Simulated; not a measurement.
# NaMoO2: structure and electronic properties

This session takes NaMoO2 and sets out to find the equilibrium cell, see whether it has a gap, which orbitals make up the states near it and how charge is shared and locate the band edges and the effective masses.

Program: an electronic-structure code. Level of theory: DFT r2SCAN, scalar-relativistic, plane waves, PAW. These are calculated values, not measurements.

**1. Starting point**

Symmetry: R-3m, No. 166, trigonal system. The conventional cell has a = 3.234 Å, b = 3.234 Å, c = 15.658 Å, α = 90.00°, β = 90.00°, γ = 120.00°. Na (site symmetry -3m) is surrounded by 6 O at 2.42 Å. Mo (site symmetry -3m) has 6 O at 2.15 Å as nearest neighbours. O (site symmetry 3m) has 3 Mo at 2.15 Å and 3 Na at 2.42 Å as nearest neighbours.

Structure file:

```cif
data_structure
_symmetry_space_group_name_H-M 'P 1'
_symmetry_Int_Tables_number 1
_cell_length_a 5.5432
_cell_length_b 5.5432
_cell_length_c 5.5432
_cell_angle_alpha 33.916
_cell_angle_beta 33.916
_cell_angle_gamma 33.916
_cell_volume 47.26
loop_
_atom_site_label
_atom_site_type_symbol
_atom_site_fract_x
_atom_site_fract_y
_atom_site_fract_z
_atom_site_occupancy
Na1 Na 0.50000 0.50000 0.50000 1
Mo1 Mo 0.00000 0.00000 0.00000 1
O1 O 0.26510 0.26510 0.26510 1
O2 O 0.73490 0.73490 0.73490 1
```

Source of the structure: the Materials Project (structure only).

**2. Probe: one point at the start**

input.yaml reads:

```yaml
crystal:
  lattice:
    - [1.616775398, 0.9334457113, 5.2193168099]
    - [-1.616775398, 0.9334457113, 5.2193168099]
    - [0.0, -1.8668914225, 5.2193168099]
  atoms:
    - { symbol: Na, position: [0.5, 0.5, 0.5] }
    - { symbol: Mo, position: [0.0, 0.0, 0.0], spin: 1.0 }
    - { symbol: O, position: [0.26510395, 0.26510395, 0.26510395] }
    - { symbol: O, position: [0.73489605, 0.73489605, 0.73489605] }
basis:
  ecutwfc: 500
kpoints:
  mp_grid: { grid: [6, 6, 6] }
hamiltonian:
  xc: r2scan
scf:
  occupations: { method: gaussian, width: 0.1 }
  lower_state_search: "off"
output:
  forces: true
  stress: true
  eigenvalues: true
  populations: true
magnetization:
  spin_polarized: true
```

Run with:

```bash
$ dft run input.yaml --threads 1 --pin off --max-ram 2560MiB --backend cpu --events-out ev --progress --plain --runs-dir out
```

Log, shortened:

```text
Warning: RAYON_NUM_THREADS=1 ignored (pool sized by the plan → 1); use --threads N
[...]
Pseudopotentials: kind: paw
Pseudopotential: Na, paw, valence charge 9, recommended cutoff 500 eV (meta_gga), Na.paw
Pseudopotential: Mo, paw, valence charge 14, recommended cutoff 500 eV (meta_gga), Mo.paw
Pseudopotential: O, paw, valence charge 6, recommended cutoff 500 eV (meta_gga), O.paw
Functional definition: r2SCAN
[...]
Crystal: 4 atoms, lattice volume = 47.261 Å³
Basis set: ecut = 500 eV, 1189 PW (Γ), FFT grids on a1−a3, a2−a3, a3, exchange–correlation on 96×96×180 points (64 copies of the dense FFT grid, shifted against one another)
[...]
Fermi energy:    12.044484 eV
[...]
--- Forces (eV/Å), atoms counted from 1 ---
  atom   1  Na     0.00000000     0.00000000    -0.00000000
  atom   2  Mo     0.00000000     0.00000000    -0.00000000
  atom   3  O     -0.00000000     0.00000000     0.05749558
  atom   4  O      0.00000000    -0.00000000    -0.05749558
[...]
--- Stress (GPa, compression-positive) ---
       -0.038735       0.000000      -0.000000
        0.000000      -0.038735       0.000000
       -0.000000       0.000000       0.288660
  P = ⅓ Tr σ = 0.0704 GPa (0.704 kbar)
--- Band table (eV; the first three rows and the last of 64) ---
[... band rows left out ...]
[...]
--- Löwdin populations: 4 sites ---
  site symbol       q [e]    m [muB]
     0     Na      8.2488     0.0063
     1     Mo     12.8693     2.7263
     2      O      6.8715     0.1260
     3      O      6.8715     0.1260
  spilling = 0.003970 (of n_electrons = 35.000000)
```

Run time: 32 s. Hardware: 1 thread of Arm Neoverse V1, shared host; peak memory 0.46 GiB.

Per atom:

```csv
atom,moment in the atom's sphere (μB),Löwdin electrons
Na1,0.00,8.25
Mo2,1.76,12.87
O3,0.13,6.87
O4,0.13,6.87
```

From the probe: pressure 0.1 GPa, largest force 0.06 eV/Å, gap on this mesh 0.99 eV. The gap decides the next run's mesh: 12×12×12 points and a smearing of 0.02 eV.

**3. The relaxation**

input.yaml reads:

```yaml
crystal:
  lattice:
    - [1.616775398, 0.9334457113, 5.2193168099]
    - [-1.616775398, 0.9334457113, 5.2193168099]
    - [0.0, -1.8668914225, 5.2193168099]
  atoms:
    - { symbol: Na, position: [0.5, 0.5, 0.5] }
    - { symbol: Mo, position: [0.0, 0.0, 0.0], spin: 1.93 }
    - { symbol: O, position: [0.26510395, 0.26510395, 0.26510395], spin: 0.14 }
    - { symbol: O, position: [0.73489605, 0.73489605, 0.73489605], spin: 0.14 }
basis:
  ecutwfc: 500
kpoints:
  mp_grid: { grid: [12, 12, 12] }
hamiltonian:
  xc: r2scan
scf:
  occupations: { method: gaussian, width: 0.02 }
output:
  forces: true
  stress: true
  eigenvalues: true
  populations: true
magnetization:
  spin_polarized: true
relax:
  adjacent_minimum: "off"
  f_tol: 0.005
  max_steps: 80
  cell: { stress_tol: 0.05 }
```

Run with:

```bash
$ dft run input.yaml --threads 1 --pin off --max-ram 2560MiB --backend cpu --events-out ev --progress --plain --runs-dir out
```

Log:

```text
Warning: RAYON_NUM_THREADS=1 ignored (pool sized by the plan → 1); use --threads N
basis.fft_grid_basis auto: the FFT boxes are laid along the combinations [[1, 0, -1], [0, 1, -1], [0, 0, 1]] of the cell's own vectors, 3.234, 3.234 and 5.543 Å long. The dense box has 24×24×45 points. Along the cell's own vectors, as sized, it would have 45×45×45, 3.52 times as many. Of the 12 symmetry operations that the crystal satisfies within crystal.symmetry.tolerance (time reversal apart; of a slab, those that keep its plane) the dense box along the cell's own vectors carries 12, and the one as laid loses 8 of those. basis.fft_grid_basis: typed keeps the cell's own vectors: state it where this run's energies or levels are differenced outside the engine with another run's, or held beside a run that keeps those vectors.
Engine: dft, aarch64-unknown-linux-gnu
[... 5 set-up lines as earlier in the session ...]
  parameter k0 = 0.174
  parameter k1 = 0.065
  parameter a1 = 4.9479
  exchange = r2scan_x(k0 = k0, k1 = k1, a1 = a1)
  correlation = r2scan_c
Crystal: 4 atoms, lattice volume = 47.261 Å³
Basis set: ecut = 500 eV, 1189 PW (Γ), FFT grids on a1−a3, a2−a3, a3, exchange–correlation on 96×96×180 points (64 copies of the dense FFT grid, shifted against one another)
Bands: 23, of which v1, the nominal top of the filled ones, is band 18 counted from 1 (17 counted from 0)
Symmetry: 12 space group operations
Space group: R-3m (ITA 166), of the structure as read, at distance tolerance 3.6e-5 Å
Magnetic group: BNS 166.97 (UNI 1327), of the structure as read, at distance tolerance 3.6e-5 Å
k-points: 189 of 1728
Non-local potential: Na, projectors of the file, l = 0: 3, l = 1: 2, l = 2: 1
Non-local potential: Mo, projectors of the file, l = 0: 3, l = 1: 2, l = 2: 2, l = 3: 1
Non-local potential: O, projectors of the file, l = 0: 2, l = 1: 2, l = 2: 1
PAW form: soft (Blöchl's): semilocal exchange-correlation on the pseudo side does not see the compensation charge
PAW frozen core: Na, regenerated for the run's functional (the file was generated under x = pbe(κ = 0.804, μ = 0.2195149727645171), c = pbe(β = 0.06672455060314922))
PAW frozen core: Mo, regenerated for the run's functional (the file was generated under x = pbe(κ = 0.804, μ = 0.2195149727645171), c = pbe(β = 0.06672455060314922))
PAW frozen core: O, regenerated for the run's functional (the file was generated under x = pbe(κ = 0.804, μ = 0.2195149727645171), c = pbe(β = 0.06672455060314922))
PAW one-centre angular grid: Na, 302 points (default); XC on 339 of its mesh's 2595 points in the sphere
PAW one-centre angular grid: Mo, 590 points (default); XC on 160 Gauss nodes
PAW one-centre angular grid: O, 302 points (default); XC on 160 Gauss nodes
Initial density: superposition of atomic densities (chi_scale 0.1, normalization cell, long waves kept (reshape's long-wave potential 0.17 eV rms))
Starting moments: Σ|m| = 2.21 μB on 3 of 4 sites
Initial wavefunctions: pseudopotential atomic-orbital guess
Functional: x = r2scan, c = r2scan; τ floored in thin density (d = 2e-4 eV/Å³)
SCF iter   1: F=—  HF=-7592.291648 eV  |F-HF|=—  |Δ(HF+E_count)|=         —  Δρ=5.49e-2 (↑5.49e-2 ↓4.55e-2)  dr2=6.79e0  dr2_τ=3.15e-2  dr2_m=8.80e-2  M=1.684 μB ∫|m|=1.690 μB  β_m=1.00  ethr=3.10e-3  ⟨swp⟩=5.4  Hψ=34149  notcnv=0
Mixer restart at iter 1: flushing history
preconditioner: auto → Kerker (q_TF=auto, 2.595 Å⁻¹)  [metal: Δε(μ)=0.002 eV  Ē_g=11.652 eV  σ=0.020 eV  W_gap=0.05  n_scr=16 (ndim 8)  ℏωp=23.5 eV  f_vac=0.000  D(μ)=5.33/eV (n_scr^D=66)]
spin=Collinear: Kerker preconditioning applied to the charge; magnetization (m = ρ↑ − ρ↓) channel mixes plain (no charge-response kernel on spin).
SCF iter   2: F=—  HF=-7592.915057 eV  |F-HF|=—  |Δ(HF+E_count)|=   6.23e-1  Δρ=3.52e-2 (↑3.44e-2 ↓3.52e-2)  dr2=4.08e0  dr2_τ=1.70e-2  dr2_m=2.32e-2  M=1.875 μB ∫|m|=1.882 μB  β_m=0.30  ethr=3.10e-3  ⟨swp⟩=2.5  Hψ=18862  notcnv=0  defer=252  κ⁻¹=1.0e0(r=1)
SCF iter   3: F=—  HF=-7594.353110 eV  |F-HF|=—  |Δ(HF+E_count)|=    1.44e0  Δρ=2.80e-2 (↑2.47e-2 ↓2.80e-2)  dr2=1.47e0  dr2_τ=5.06e-3  dr2_m=1.59e-1  M=2.232 μB ∫|m|=2.248 μB  β_m=0.35  ethr=3.10e-3  ⟨swp⟩=2.8  Hψ=17698  notcnv=0  defer=252  κ⁻¹=4.6e-2(r=2)
SCF iter   4: F=—  HF=-7594.578583 eV  |F-HF|=—  |Δ(HF+E_count)|=   2.25e-1  Δρ=2.46e-2 (↑2.46e-2 ↓2.44e-2)  dr2=3.50e-1  dr2_τ=6.23e-3  dr2_m=1.99e-1  M=2.748 μB ∫|m|=2.765 μB  β_m=1.00  ethr=3.10e-3  ⟨swp⟩=2.8  Hψ=17279  notcnv=0  defer=277  κ⁻¹=2.1e-2(r=3)
SCF iter   5: F=—  HF=-7594.856920 eV  |F-HF|=—  |Δ(HF+E_count)|=   2.78e-1  Δρ=8.30e-3 (↑8.30e-3 ↓7.14e-3)  dr2=1.05e-1  dr2_τ=1.71e-3  dr2_m=2.42e-3  M=3.000 μB ∫|m|=3.014 μB  β_m=1.00  ethr=9.99e-4  ⟨swp⟩=2.3  Hψ=17985  notcnv=0  defer=285  κ⁻¹=1.8e-2(r=4)
SCF iter   6: F=—  HF=-7595.084138 eV  |F-HF|=—  |Δ(HF+E_count)|=         —  Δρ=7.85e-3 (↑7.85e-3 ↓5.47e-3)  dr2=6.72e-2  dr2_τ=1.19e-3  dr2_m=5.16e-3  M=3.000 μB ∫|m|=3.020 μB  β_m=1.00  ethr=2.99e-4  ⟨swp⟩=2.0  Hψ=10587  notcnv=0  defer=285
Mixer restart at iter 6: flushing history
SCF iter   7: F=—  HF=-7595.110057 eV  |F-HF|=—  |Δ(HF+E_count)|=   2.59e-2  Δρ=5.13e-3 (↑5.13e-3 ↓4.45e-3)  dr2=4.81e-2  dr2_τ=5.48e-4  dr2_m=3.82e-4  M=3.000 μB ∫|m|=3.020 μB  β_m=1.00  ethr=1.92e-4  ⟨swp⟩=2.0  Hψ=10461  notcnv=0  defer=285  κ⁻¹=1.0e0(r=1)
SCF iter   8: F=—  HF=-7595.143562 eV  |F-HF|=—  |Δ(HF+E_count)|=   3.35e-2  Δρ=3.17e-3 (↑2.02e-3 ↓3.17e-3)  dr2=1.58e-2  dr2_τ=1.85e-4  dr2_m=7.24e-4  M=3.000 μB ∫|m|=3.019 μB  β_m=1.00  ethr=1.37e-4  ⟨swp⟩=2.4  Hψ=15047  notcnv=0  defer=285  κ⁻¹=5.2e-2(r=2)
SCF iter   9: F=—  HF=-7595.148700 eV  |F-HF|=—  |Δ(HF+E_count)|=   5.14e-3  Δρ=1.47e-3 (↑1.47e-3 ↓1.26e-3)  dr2=3.08e-3  dr2_τ=5.62e-5  dr2_m=2.81e-5  M=3.000 μB ∫|m|=3.017 μB  β_m=1.00  ethr=4.53e-5  ⟨swp⟩=2.2  Hψ=16630  notcnv=0  defer=285  κ⁻¹=4.6e-3(r=3)
SCF iter  10: F=—  HF=-7595.147370 eV  |F-HF|=—  |Δ(HF+E_count)|=   1.33e-3  Δρ=1.11e-3 (↑7.98e-4 ↓1.11e-3)  dr2=1.59e-3  dr2_τ=2.64e-5  dr2_m=4.18e-5  M=3.000 μB ∫|m|=3.018 μB  β_m=1.00  ethr=8.80e-6  ⟨swp⟩=1.8  Hψ=10749  notcnv=0  defer=285  κ⁻¹=2.0e-3(r=4)
SCF iter  11: F=—  HF=-7595.148427 eV  |F-HF|=—  |Δ(HF+E_count)|=   1.06e-3  Δρ=5.62e-4 (↑5.62e-4 ↓4.28e-4)  dr2=8.23e-4  dr2_τ=4.87e-6  dr2_m=7.32e-6  M=3.000 μB ∫|m|=3.019 μB  β_m=1.00  ethr=4.54e-6  ⟨swp⟩=2.1  Hψ=13816  notcnv=0  defer=285  κ⁻¹=1.4e-3(r=5)
SCF iter  12: F=—  HF=-7595.148807 eV  |F-HF|=—  |Δ(HF+E_count)|=   3.80e-4  Δρ=2.93e-4 (↑2.63e-4 ↓2.93e-4)  dr2=3.20e-4  dr2_τ=1.77e-6  dr2_m=7.74e-6  M=3.000 μB ∫|m|=3.019 μB  β_m=1.00  ethr=2.35e-6  ⟨swp⟩=2.4  Hψ=12254  notcnv=0  defer=285  κ⁻¹=8.6e-4(r=6)
SCF iter  13: F=—  HF=-7595.148808 eV  |F-HF|=—  |Δ(HF+E_count)|=   1.61e-6  Δρ=1.75e-4 (↑1.62e-4 ↓1.75e-4)  dr2=5.38e-5  dr2_τ=5.93e-7  dr2_m=1.70e-7  M=3.000 μB ∫|m|=3.019 μB  β_m=1.00  ethr=9.13e-7  ⟨swp⟩=2.0  Hψ=12556  notcnv=0  defer=285  κ⁻¹=1.1e-4(r=7)
SCF iter  14: F=—  HF=-7595.148770 eV  |F-HF|=—  |Δ(HF+E_count)|=   3.87e-5  Δρ=9.14e-5 (↑9.14e-5 ↓6.49e-5)  dr2=9.78e-6  dr2_τ=2.06e-7  dr2_m=6.11e-7  M=3.000 μB ∫|m|=3.019 μB  β_m=1.00  ethr=1.54e-7  ⟨swp⟩=2.2  Hψ=13296  notcnv=0  defer=285  κ⁻¹=5.6e-5(r=8)
SCF iter  15: F=—  HF=-7595.148768 eV  |F-HF|=—  |Δ(HF+E_count)|=   2.00e-6  Δρ=4.10e-5 (↑3.85e-5 ↓4.10e-5)  dr2=2.27e-6  dr2_τ=4.56e-8  dr2_m=4.39e-8  M=3.000 μB ∫|m|=3.019 μB  β_m=1.00  ethr=2.79e-8  ⟨swp⟩=2.0  Hψ=11806  notcnv=0  defer=285  κ⁻¹=1.9e-5(r=8)
SCF iter  16: F=—  HF=-7595.148769 eV  |F-HF|=—  |Δ(HF+E_count)|=   1.70e-6  Δρ=2.25e-5 (↑2.25e-5 ↓1.94e-5)  dr2=6.31e-7  dr2_τ=1.11e-8  dr2_m=1.72e-8  M=3.000 μB ∫|m|=3.019 μB  β_m=1.00  ethr=6.50e-9  ⟨swp⟩=2.2  Hψ=13781  notcnv=0  defer=285  κ⁻¹=1.1e-5(r=8)
SCF iter  17: F=—  HF=-7595.148770 eV  |F-HF|=—  |Δ(HF+E_count)|=   3.11e-7  Δρ=9.36e-6 (↑8.27e-6 ↓9.36e-6)  dr2=7.05e-8  dr2_τ=1.89e-9  dr2_m=1.29e-9  M=3.000 μB ∫|m|=3.019 μB  β_m=1.00  ethr=1.80e-9  ⟨swp⟩=2.0  Hψ=14335  notcnv=0  defer=285  κ⁻¹=1.9e-5(r=8)
SCF iter  18: F=-7595.148769 eV  HF=-7595.148769 eV  |F-HF|=6.90e-8  |Δ(HF+E_count)|=   4.15e-7  Δρ=6.84e-6 (↑6.84e-6 ↓6.78e-6)  dr2=3.32e-8  dr2_τ=1.47e-9  dr2_m=5.00e-9  M=3.000 μB ∫|m|=3.019 μB  ethr=2.01e-10  ⟨swp⟩=4.9  Hψ=32997  notcnv=0
SCF 1 converged in 18 iterations: F = -7595.148769 eV  dr2 = 3.32e-8
relax step   1: F+E_penalty+E_count = -7595.14876927 eV  Δ(F+E_penalty+E_count) = +0.000e0 eV  max|allowed force component| = 5.726e-2 eV/Å  Δτ_max = 0.0000 Å  P = +0.070 GPa  Ω = 47.261 Å³  (18 SCF iters, dr2 threshold 1.00e-7 eV, accepted)
[... 14 lines left out ...]
relax step   2: F+E_penalty+E_count = -7595.14915232 eV  Δ(F+E_penalty+E_count) = -3.830e-4 eV  max|allowed force component| = 1.338e-2 eV/Å  Δτ_max = 0.0041 Å  P = +0.135 GPa  Ω = 47.347 Å³  energy of the carried Pulay correction = -4.844e-5 eV  (6 SCF iters, dr2 threshold 2.15e-7 eV, accepted)
[... 12 lines left out ...]
relax step   3: F+E_penalty+E_count = -7595.14916451 eV  Δ(F+E_penalty+E_count) = -1.219e-5 eV  max|allowed force component| = 1.530e-3 eV/Å  Δτ_max = 0.0024 Å  P = -0.014 GPa  Ω = 47.434 Å³  energy of the carried Pulay correction = -9.708e-5 eV  (8 SCF iters, dr2 threshold 4.96e-8 eV, accepted)
[... 14 lines left out ...]
relax step   4: F+E_penalty+E_count = -7595.14926071 eV  Δ(F+E_penalty+E_count) = -9.620e-5 eV  max|allowed force component| = 1.525e-3 eV/Å  Δτ_max = 0.0000 Å  P = -0.014 GPa  Ω = 47.434 Å³  stress off target by 2.62e-2 GPa  SCF on the basis re-selected at this cell (its energy is not comparable with the rows above)  (10 SCF iters)
basis re-selected at this cell: Δ(F+E_penalty+E_count) = -9.620e-5 eV, ΔP = -0.001 GPa vs the last step (what re-selecting the basis moved, of the pressure what is left beyond the Pulay correction that the steps carried, after the strain that the cell walked since its last selection, with what the two solves' SCF thresholds leave and, on support functions, any second-order correction that the steps lacked; it is no measure of the basis error at this ecutwfc). This SCF's stress stands 2.62e-2 GPa from its target on what of the cell is left free (relax.cell.stress_tol is 5.00e-2 GPa) and its largest allowed force component is 1.52e-3 eV/Å (relax.f_tol is 5.00e-3 eV/Å): within both
SCF converged after 10 iterations
Stability not checked: this state was not tested for a lower state beside it, because the mixer in use, unlike msr1, does not test its closes by its own steps (another_mixer; see scf.mixing.algorithm and scf.lower_state_search)
Magnetization: 3.0000 μB (19.0000 up, 16.0000 down)
Absolute magnetization: 3.0191 μB (∫|ρ↑−ρ↓|, with the PAW one-centre terms)
Spin contamination: 0.0073 ħ² per cell (⟨S²⟩ above its minimum at these occupations)
Per-site moments (μB) at R_I (Å): [(-2.4922060824842233e-5, 1.001766808519305), (1.7567110325705104, 0.8868051714206154), (0.12858973525882933, 0.8868051714206154), (0.12858973525882933, 0.8868051714206154)]
Free energy (F): -7595.149261 eV
Harris-Foulkes:  -7595.149261 eV  (|F-HF|=3.64e-12)
Internal energy: -7595.149261 eV  (E = F + TS)
E sigma→0 (E₀):  -7595.149261 eV
Fermi energy:    12.013769 eV
--- Per-component energies (eV) ---
  E_band       = -345.349234
  E_kinetic    = 915.879865
  E_local      = -2803.271878  (includes V_loc(G=0)·N_el)
  E_nonlocal   = 356.638242
  E_hartree    = 973.076068
  E_xc         = -363.049384
  E_vxc        = -523.239899  (∫ρ·V_xc dr)
  E_paw        = -3806.138817  (= ΣΔE_a)
  E_vpaw       = -272.623703  (= ΣTr[D̂ρ^β])
  E_aug_tail   = 0.001922  (compensation charges beyond the density's cutoff)
  E_vtau       = 35.114093  (kinetic-family band-sum trace: ∫τ·v_τ [+ j·A + Jᵃ·Aᵃ] dr)
  E_ewald      = -2867.973926
  E_core_change = -0.311353  (= ΣΔE_core)
  E_smearing   = -0.000000  (= −TS)
  E_closure    = -0.000000  (closes the sum)
  Σ components = -7595.149261   (vs F -7595.149261, Δ=0.00e0)
--- Forces (eV/Å), atoms counted from 1 ---
  atom   1  Na     0.00000000     0.00000000     0.00000000
  atom   2  Mo     0.00000000     0.00000000     0.00000000
  atom   3  O     -0.00000000    -0.00000000    -0.00152474
  atom   4  O      0.00000000     0.00000000     0.00152474
  max |Σ_I F_I| component: 3.47e-18 eV/Å
--- Stress (GPa, compression-positive) ---
       -0.026178       0.000000      -0.000000
        0.000000      -0.026178       0.000000
       -0.000000       0.000000       0.009279
  P = ⅓ Tr σ = -0.0144 GPa (-0.144 kbar)
--- Band table (eV; the first three rows and the last of 378) ---
  k-point 0 ↑: bands = ["-52.4535", "-42.9029", "-26.0606", "-25.8164", "-25.8164", "-13.3874", "-13.2849", "-13.2849", "-9.4597", "-8.2176", "3.9570", "4.8727", "4.8727", "7.6899", "7.8008", "7.8008", "10.0733", "10.0733", "11.4580", "13.6033", "15.4839", "15.4839", "17.4209"]
  k-point 1 ↑: bands = ["-52.4512", "-42.9023", "-26.0551", "-25.8427", "-25.8217", "-13.3842", "-13.2953", "-13.2867", "-9.3927", "-8.2571", "4.0686", "4.8597", "4.9424", "7.4039", "7.6391", "7.7316", "10.1811", "10.2529", "11.4858", "13.8729", "15.2324", "15.4692", "17.8378"]
  k-point 2 ↑: bands = ["-52.4449", "-42.9007", "-26.0403", "-25.9140", "-25.8363", "-13.3753", "-13.3231", "-13.2916", "-9.2144", "-8.3581", "4.3472", "4.8823", "5.1256", "6.5771", "7.3106", "7.7924", "10.3187", "10.6298", "11.5132", "14.2464", "15.2379", "15.4468", "18.5789"]
  k-point 188 ↓: bands = ["-50.4238", "-42.9053", "-23.6429", "-23.5325", "-23.5325", "-13.4067", "-13.2859", "-13.2859", "-9.0351", "-8.1170", "5.4178", "5.4178", "5.5163", "6.8316", "7.9351", "7.9351", "13.3257", "13.3257", "14.1580", "16.2241", "16.5704", "16.5704", "17.1418"]
--- Relaxed structure (3 steps of the walk, 3 accepted, 1 SCFs on fresh bases) ---
  F+E_penalty+E_count = -7595.14926071 eV   max|allowed force component| = 1.525e-3 eV/Å   (the final SCF, on the basis selected at the relaxed cell)
  cell:  # Å, volume = 47.4336 Å³
    - [1.6172695876907333, 0.9337310318221569, 5.235166824845459]
    - [-1.6172695876907333, 0.9337310318221569, 5.235166824845459]
    - [1.2717880728077916e-33, -1.8674620635941621, 5.235166824854405]
  atoms:
    - { symbol: Na, position: [0.49999999999999994, 0.49999999999999994, 0.5] }
    - { symbol: Mo, position: [3.462975729714427e-36, 3.6655734288246993e-35, -4.0118710017892665e-35] }
    - { symbol: O, position: [0.26551873331739784, 0.26551873331739784, 0.2655187333173979] }
    - { symbol: O, position: [0.7344812666826022, 0.7344812666826022, 0.7344812666826023] }
--- Löwdin populations: 4 sites ---
  site symbol       q [e]    m [muB]
     0     Na      8.2488     0.0063
     1     Mo     12.8695     2.7258
     2      O      6.8712     0.1261
     3      O      6.8712     0.1261
  spilling = 0.003979 (of n_electrons = 35.000000)
```

Wall time 4.8 min (1 thread of Arm Neoverse V1, shared host); peak memory 0.76 GiB.

Relaxation path:

| step | energy from step 1 (eV/cell) | largest force component (eV/Å) | pressure (GPa) | volume (Å³) |
| --- | --- | --- | --- | --- |
| 1 | 0.0000 | 0.0573 | 0.07 | 47.26 |
| 2 | -0.0004 | 0.0134 | 0.13 | 47.35 |
| 3 | -0.0004 | 0.0015 | -0.01 | 47.43 |
| 4 | -0.0005 | 0.0015 | -0.01 | 47.43 |

Step 1 is the start. Step 4 repeats the geometry before it on a plane-wave basis chosen anew for that cell, so its energy need not be comparable with the rows above.

Lengths and angles in the start's conventional setting:

|  | before | after | change |
| --- | --- | --- | --- |
| a (Å) | 3.234 | 3.235 | 0.0 % |
| b (Å) | 3.234 | 3.235 | 0.0 % |
| c (Å) | 15.658 | 15.706 | +0.3 % |
| volume (Å³/atom) | 11.82 | 11.86 | +0.4 % |
| shortest distance (Å) | 2.151 | 2.150 | -0.1 % |
| space group (0.01 Å) | R-3m | R-3m | same |

Forces and stress were held to the start's 12 operations: a distortion of lower symmetry was not tested.

By site:

```csv
atom,moment in the atom's sphere (μB),Löwdin electrons
Na1,0.00,8.25
Mo2,1.76,12.87
O3,0.13,6.87
O4,0.13,6.87
```

[end of part 1 of 4]
